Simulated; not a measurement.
# GeH2 (singlet): one geometry, many settings at scale of all distances = 1.774, part 2 of 2

Gaussian basis; the settings change from run to run.

**8. BCCD/def2-mTZVP**

File in.yaml:

```yaml
crystal:
  periodic: [false, false, false]
  atoms:
    - {symbol: Ge, position_ang: [0.000000, -0.053691, 0.000000]}
    - {symbol: H, position_ang: [0.000000, 1.934696, -2.010809]}
    - {symbol: H, position_ang: [0.000000, 1.934688, 2.010817]}
basis:
  gaussian: {orbitals: def2-mTZVP}
magnetization: {spin_polarized: false}
hamiltonian: {xc: {name: PBE}}
correlation: {method: bccd, electrons: outside_noble_gas}
```

Command:

```sh
> dft run in.yaml --threads 1 --pin off --events-out ev --progress --plain --max-ram 2393MiB
```

Output:

```text
Functional definition: PBE
  name "PBE"
  cite "Perdew, Burke & Ernzerhof, Phys. Rev. Lett. 77, 3865 (1996) doi:10.1103/PhysRevLett.77.3865"
  parent pbe
  parameter kappa = 0.804
  parameter beta = 0.06672455060314922
  exchange = pbe_x(kappa = kappa, mu = beta*pi^2/3)
  correlation = pbe_c(beta = beta)
412 factors; integrals over basis functions are off by at most 2.3e-4 eV
mean field evaluation 1: about -56528.7205 eV, gradient 3.6e1 eV
mean field evaluation 2: about -56528.7177 eV, gradient 3.6e1 eV
mean field evaluation 4: about -56526.3430 eV, gradient 3.3e1 eV
mean field evaluation 8: about -56535.3641 eV, gradient 6.2e0 eV
mean field evaluation 16: about -56535.5957 eV, gradient 8.6e-3 eV
mean field evaluation 32: about -56531.1373 eV, gradient 3.9e-6 eV
mean field evaluation 64: about -56534.4466 eV, gradient 4.9e0 eV
mean field -56535.59574758 eV, -2077.6448225206 hartree, gradient 3.4e-6 eV, S^2 0.000000; 7 other end points of the search recorded, 0 dependent functions left out; unrestricted orbitals would lower it
mean field evaluation 96: about -56497.2084 eV, gradient 2.1e1 eV
unrestricted determinant -56499.79713282 eV, -2076.3292476932 hartree, S^2 1.6910
14 core orbitals not correlated: weight in the atoms' cores, before any rotation towards them, 1.000 or more for the frozen orbitals, at most 0.000 for the correlated occupied ones
reference -56496.51961472 eV, -2076.2088011246 hartree; 3, 3 occupied and 25, 25 virtual orbitals, 412 factors
second order -3.30074785 eV of doubles, -0.42216925 eV of singles
cycle   1  -4.02695681 eV  change   -3.4e-1 eV  update   2.1e-1
cycle   2  -4.48076708 eV  change   -4.5e-1 eV  update   1.2e-1
cycle   3  -5.00876469 eV  change   -5.3e-1 eV  update   7.1e-2
cycle   4  -4.96421006 eV  change    4.5e-2 eV  update   1.7e-2
cycle   5  -4.98761074 eV  change   -2.3e-2 eV  update   1.0e-2
cycle   6  -5.00680910 eV  change   -1.9e-2 eV  update   5.9e-3
cycle   7  -5.00186971 eV  change    4.9e-3 eV  update   4.0e-3
cycle   8  -5.00432682 eV  change   -2.5e-3 eV  update   1.2e-3
cycle   9  -5.00676542 eV  change   -2.4e-3 eV  update   6.3e-4
cycle  10  -5.00660074 eV  change    1.6e-4 eV  update   1.9e-4
cycle  11  -5.00658458 eV  change    1.6e-5 eV  update   5.9e-5
cycle  12  -5.00657058 eV  change    1.4e-5 eV  update   1.2e-5
cycle  13  -5.00657556 eV  change   -5.0e-6 eV  update   4.4e-6
cycle  14  -5.00658256 eV  change   -7.0e-6 eV  update   1.8e-6
cycle  15  -5.00658252 eV  change    4.0e-8 eV  update   5.6e-7
Total energy: -56501.52619724 eV, -2076.3927896387 hartree
```

Run time: 2.7 s. Hardware: 1 thread of Intel Xeon Platinum 8259CL at 2.50GHz, shared host.

From the report: correlation -5.0066 eV; largest double amplitude 0.25.

**9. CCSD/def2-SVP**

File in.yaml:

```yaml
crystal:
  periodic: [false, false, false]
  atoms:
    - {symbol: Ge, position_ang: [0.000000, -0.053691, 0.000000]}
    - {symbol: H, position_ang: [0.000000, 1.934696, -2.010809]}
    - {symbol: H, position_ang: [0.000000, 1.934688, 2.010817]}
basis:
  gaussian: {orbitals: def2-SVP}
magnetization: {spin_polarized: true, initial_magnetization: 0}
hamiltonian: {xc: {name: PBE0}}
correlation: {method: ccsd, electrons: valence}
```

Same command.

Output:

```text
Functional definition: PBE0
  name "PBE0"
  cite "Adamo & Barone, J. Chem. Phys. 110, 6158 (1999) doi:10.1063/1.478522"
  cite "Perdew, Burke & Ernzerhof, Phys. Rev. Lett. 77, 3865 (1996) doi:10.1103/PhysRevLett.77.3865"
  parent pbe
  parameter a = 0.25
  parameter kappa = 0.804
  parameter beta = 0.06672455060314922
  exchange = (1 - a)*pbe_x(kappa = kappa, mu = beta*pi^2/3) + a*exact_x
  correlation = pbe_c(beta = beta)
418 factors; integrals over basis functions are off by at most 3.1e-4 eV
mean field evaluation 1: about -56524.5560 eV, gradient 1.8e1 eV
mean field evaluation 2: about -56524.5566 eV, gradient 1.8e1 eV
mean field evaluation 4: about -56528.7800 eV, gradient 6.1e0 eV
mean field evaluation 8: about -56529.3029 eV, gradient 2.2e-1 eV
mean field evaluation 16: about -56529.3028 eV, gradient 3.7e-6 eV
mean field evaluation 32: about -56529.5801 eV, gradient 1.0e-2 eV
mean field evaluation 64: about -56527.6576 eV, gradient 4.3e0 eV
mean field evaluation 96: about -56519.4303 eV, gradient 1.1e1 eV
mean field -56529.74013822 eV, -2077.4296328455 hartree, gradient 1.5e-6 eV, S^2 1.145771; 10 other end points of the search recorded, 0 dependent functions left out
9 core orbitals not correlated: weight in the atoms' cores, before any rotation towards them, 1.000 or more for the frozen orbitals, at most 0.000 for the correlated occupied ones
reference -56491.95983107 eV, -2076.0412321663 hartree; 8, 8 occupied and 25, 25 virtual orbitals, 418 factors
second order -5.35250619 eV of doubles, -0.36417444 eV of singles
cycle   1  -5.46722034 eV  change    2.5e-1 eV  update   7.8e-2
cycle   2  -5.76311664 eV  change   -3.0e-1 eV  update   3.6e-2
cycle   3  -5.81334798 eV  change   -5.0e-2 eV  update   2.6e-2
cycle   4  -5.84003018 eV  change   -2.7e-2 eV  update   2.2e-2
cycle   5  -5.92682480 eV  change   -8.7e-2 eV  update   1.9e-2
cycle   6  -5.98301234 eV  change   -5.6e-2 eV  update   1.2e-2
cycle   7  -5.99406677 eV  change   -1.1e-2 eV  update   5.5e-3
cycle   8  -6.00343244 eV  change   -9.4e-3 eV  update   1.9e-3
cycle   9  -6.00453733 eV  change   -1.1e-3 eV  update   1.2e-3
cycle  10  -6.00452369 eV  change    1.4e-5 eV  update   7.4e-4
cycle  11  -6.00551125 eV  change   -9.9e-4 eV  update   5.3e-4
cycle  12  -6.00530004 eV  change    2.1e-4 eV  update   2.4e-4
cycle  13  -6.00541155 eV  change   -1.1e-4 eV  update   1.0e-4
cycle  14  -6.00536378 eV  change    4.8e-5 eV  update   3.8e-5
cycle  15  -6.00541806 eV  change   -5.4e-5 eV  update   1.3e-5
cycle  16  -6.00541617 eV  change    1.9e-6 eV  update   6.2e-6
WARN: the results are in doubt because among natural orbitals full CI differs from the method by -0.099 eV
Total energy: -56497.96524725 eV, -2076.2619271400 hartree
In doubt: among natural orbitals full CI differs from the method by -0.099 eV
```

It took 7 s on 1 thread of Intel Xeon Platinum 8259CL at 2.50GHz, shared host.

From the report: ⟨S²⟩ of the determinant 1.146 (pure singlet: 0.00); correlation -6.0054 eV; T1 0.027; largest double amplitude 0.18. The determinant is far from a pure spin state, so its energy mixes those of several spin states (harmless only where they are near-degenerate, as at dissociation). The orbitals are Kohn-Sham ones, so correlation energy and T1 don't compare with those on Hartree-Fock orbitals. The program marks this result as in doubt; its last lines say why.

**10. BCCD(T)/cc-pVDZ**

File in.yaml:

```yaml
crystal:
  periodic: [false, false, false]
  atoms:
    - {symbol: Ge, position_ang: [0.000000, -0.053691, 0.000000]}
    - {symbol: H, position_ang: [0.000000, 1.934696, -2.010809]}
    - {symbol: H, position_ang: [0.000000, 1.934688, 2.010817]}
basis:
  gaussian: {orbitals: cc-pVDZ}
magnetization: {spin_polarized: false}
hamiltonian: {xc: {name: r2SCAN}}
correlation: {method: bccd_t, electrons: outside_noble_gas, diis_vectors: 1}
accuracy: high
```

The command is unchanged.

Output:

```text
Functional definition: r2SCAN
  name "r2SCAN"
  cite "Furness, Kaplan, Ning, Perdew & Sun, J. Phys. Chem. Lett. 11, 8208 (2020) doi:10.1021/acs.jpclett.0c02405"
  cite "Furness, Kaplan, Ning, Perdew & Sun, J. Phys. Chem. Lett. 11, 9248 (2020) doi:10.1021/acs.jpclett.0c03077"
  parent r2scan
  parameter k0 = 0.174
  parameter k1 = 0.065
  parameter a1 = 4.9479
  exchange = r2scan_x(k0 = k0, k1 = k1, a1 = a1)
  correlation = r2scan_c
665 factors; integrals over basis functions are off by at most 4.4e-9 eV
mean field evaluation 1: about -56537.1385 eV, gradient 2.6e1 eV
mean field evaluation 2: about -56537.1412 eV, gradient 2.6e1 eV
mean field evaluation 4: about -56536.6260 eV, gradient 2.7e1 eV
mean field evaluation 8: about -56542.5239 eV, gradient 5.9e-1 eV
mean field evaluation 16: about -56542.5258 eV, gradient 6.4e-6 eV
mean field evaluation 32: about -56538.2923 eV, gradient 5.8e-7 eV
mean field evaluation 64: about -56536.6235 eV, gradient 1.0e1 eV
mean field evaluation 96: about -56537.5992 eV, gradient 2.6e1 eV
mean field -56542.52579724 eV, -2077.8994971480 hartree, gradient 1.4e-8 eV, S^2 0.000000; 7 other end points of the search recorded, 0 dependent functions left out; unrestricted orbitals would lower it
unrestricted determinant -56498.73302306 eV, -2076.2901423808 hartree, S^2 1.6685
14 core orbitals not correlated: weight in the atoms' cores, before any rotation towards them, 1.000 or more for the frozen orbitals, at most 0.000 for the correlated occupied ones
reference -56495.94613833 eV, -2076.1877262561 hartree; 3, 3 occupied and 20, 20 virtual orbitals, 665 factors
second order -3.46191916 eV of doubles, -0.34635476 eV of singles
cycle   1  -4.15653900 eV  change   -3.8e-1 eV  update   1.9e-1
cycle   2  -4.52835636 eV  change   -3.7e-1 eV  update   1.1e-1
cycle   3  -4.69468137 eV  change   -1.7e-1 eV  update   6.7e-2
cycle   4  -4.87354818 eV  change   -1.8e-1 eV  update   3.8e-2
cycle   5  -4.90922453 eV  change   -3.6e-2 eV  update   2.6e-2
cycle   6  -4.94519158 eV  change   -3.6e-2 eV  update   1.8e-2
cycle   7  -4.96184936 eV  change   -1.7e-2 eV  update   1.2e-2
cycle   8  -4.98775516 eV  change   -2.6e-2 eV  update   7.7e-3
cycle   9  -4.99373441 eV  change   -6.0e-3 eV  update   5.6e-3
cycle  10  -4.99817056 eV  change   -4.4e-3 eV  update   4.4e-3
cycle  11  -5.00062592 eV  change   -2.5e-3 eV  update   3.2e-3
cycle  12  -5.00598494 eV  change   -5.4e-3 eV  update   2.4e-3
cycle  13  -5.00690397 eV  change   -9.2e-4 eV  update   1.8e-3
cycle  14  -5.00796404 eV  change   -1.1e-3 eV  update   1.4e-3
cycle  15  -5.00842876 eV  change   -4.6e-4 eV  update   1.0e-3
cycle  16  -5.00986331 eV  change   -1.4e-3 eV  update   8.2e-4
cycle  17  -5.00994262 eV  change   -7.9e-5 eV  update   5.9e-4
cycle  18  -5.01033122 eV  change   -3.9e-4 eV  update   4.7e-4
cycle  19  -5.01047184 eV  change   -1.4e-4 eV  update   3.4e-4
cycle  20  -5.01095775 eV  change   -4.9e-4 eV  update   2.7e-4
cycle  21  -5.01095204 eV  change    5.7e-6 eV  update   1.9e-4
cycle  22  -5.01108628 eV  change   -1.3e-4 eV  update   1.6e-4
cycle  23  -5.01113554 eV  change   -4.9e-5 eV  update   1.1e-4
cycle  24  -5.01130737 eV  change   -1.7e-4 eV  update   8.9e-5
cycle  25  -5.01129821 eV  change    9.2e-6 eV  update   6.2e-5
cycle  26  -5.01134253 eV  change   -4.4e-5 eV  update   5.1e-5
cycle  27  -5.01135879 eV  change   -1.6e-5 eV  update   3.5e-5
cycle  28  -5.01141603 eV  change   -5.7e-5 eV  update   2.9e-5
cycle  29  -5.01141114 eV  change    4.9e-6 eV  update   2.0e-5
cycle  30  -5.01142547 eV  change   -1.4e-5 eV  update   1.6e-5
cycle  31  -5.01143105 eV  change   -5.6e-6 eV  update   1.1e-5
cycle  32  -5.01144984 eV  change   -1.9e-5 eV  update   9.1e-6
cycle  33  -5.01144768 eV  change    2.2e-6 eV  update   6.3e-6
cycle  34  -5.01145249 eV  change   -4.8e-6 eV  update   5.2e-6
cycle  35  -5.01145417 eV  change   -1.7e-6 eV  update   3.6e-6
cycle  36  -5.01145945 eV  change   -5.3e-6 eV  update   2.9e-6
cycle  37  -5.01145926 eV  change    1.9e-7 eV  update   2.0e-6
cycle  38  -5.01146056 eV  change   -1.3e-6 eV  update   1.7e-6
cycle  39  -5.01146170 eV  change   -1.1e-6 eV  update   1.2e-6
cycle  40  -5.01146252 eV  change   -8.2e-7 eV  update   9.2e-7
cycle  41  -5.01146456 eV  change   -2.0e-6 eV  update   5.0e-7
cycle  42  -5.01146439 eV  change    1.6e-7 eV  update   2.2e-7
cycle  43  -5.01146435 eV  change    4.5e-8 eV  update   1.4e-7
cycle  44  -5.01146454 eV  change   -1.9e-7 eV  update   1.4e-7
cycle  45  -5.01146337 eV  change    1.2e-6 eV  update   3.2e-7
cycle  46  -5.01146312 eV  change    2.4e-7 eV  update   1.3e-7
cycle  47  -5.01146307 eV  change    5.3e-8 eV  update   9.5e-8
cycle  48  -5.01146296 eV  change    1.1e-7 eV  update   6.0e-8
cycle  49  -5.01146294 eV  change    2.4e-8 eV  update   4.1e-8
cycle  50  -5.01146288 eV  change    5.2e-8 eV  update   2.7e-8
cycle  51  -5.01146288 eV  change  -2.4e-10 eV  update   2.0e-8
cycle  52  -5.01146287 eV  change    1.9e-8 eV  update   1.4e-8
cycle  53  -5.01146286 eV  change    2.7e-9 eV  update   9.7e-9
cycle  54  -5.01146285 eV  change    9.7e-9 eV  update   6.6e-9
cycle  55  -5.01146285 eV  change  -8.7e-10 eV  update   5.0e-9
cycle  56  -5.01146285 eV  change    3.9e-9 eV  update   3.4e-9
cycle  57  -5.01146285 eV  change   1.9e-10 eV  update   2.4e-9
cycle  58  -5.01146285 eV  change    2.1e-9 eV  update   1.7e-9
cycle  59  -5.01146285 eV  change  -3.1e-10 eV  update   1.3e-9
cycle  60  -5.01146285 eV  change   9.2e-10 eV  update  9.0e-10
cycle  61  -5.01146285 eV  change  -7.5e-12 eV  update  6.5e-10
cycle  62  -5.01146285 eV  change   5.4e-10 eV  update  4.7e-10
cycle  63  -5.01146285 eV  change  -7.7e-11 eV  update  3.6e-10
perturbative correction -0.29590907 eV, -0.0108744578 hartree
Total energy: -56501.25351025 eV, -2076.3827685766 hartree
```

Run time: 12 s. Hardware: 1 thread of Intel Xeon Platinum 8259CL at 2.50GHz, shared host.

From the report: correlation -5.3074 eV; largest double amplitude 0.25.

**11. All runs side by side**

Where basis and cores are those of an earlier FCI/cc-pVDZ run (-56501.4406 eV), and the state is the same kind, the miss against it is given. † marks a result that the program doubts.

```csv
level,correlated,functions,energy (eV),from FCI (meV),time
CISDT/cc-pVDZ,outside noble gas,37,-56500.7858,654.8,2.3 s
CCSD on UHF/STO-3G †,all,20,-55854.3646,,2.1 s
CCSDT(Q) on UHF/6-31G*,outside noble gas,39,-56494.3628,,3.4 s
CCSD(T)/cc-pVTZ-DK (on PBE orbitals),outside noble gas,71,-57094.0210,,7 s
CCSD(T)/6-31G* (on B3LYP orbitals),valence,39,-56498.4791,,9.5 s
HF/6-31G*,,39,-56492.0475,,2.5 s
BCCD/def2-mTZVP (on PBE orbitals),outside noble gas,42,-56501.5262,,2.7 s
CCSD/def2-SVP (on PBE0 orbitals) †,valence,42,-56497.9652,,7 s
BCCD(T)/cc-pVDZ (on r2SCAN orbitals),outside noble gas,37,-56501.2535,187.1,12 s
```

**12. Summary of results**

This closing draws on all 2 parts.

| quantity | value |
| --- | --- |
| runs | 9 |
| quickest | CCSD on UHF/STO-3G †, 2.1 s |
| slowest | BCCD(T)/cc-pVDZ (on r2SCAN orbitals), 12 s |

In words: Total energies in different bases, with other cores or another treatment of relativity can't be set against each other. BCCD(T)/cc-pVDZ (on r2SCAN orbitals) took 5 times as long as CCSD on UHF/STO-3G †; the jobs differ in more than the method. Among the correlated runs with a miss given, it spans +187 to +655 meV. Cores frozen from Kohn-Sham orbitals shift the total energy.
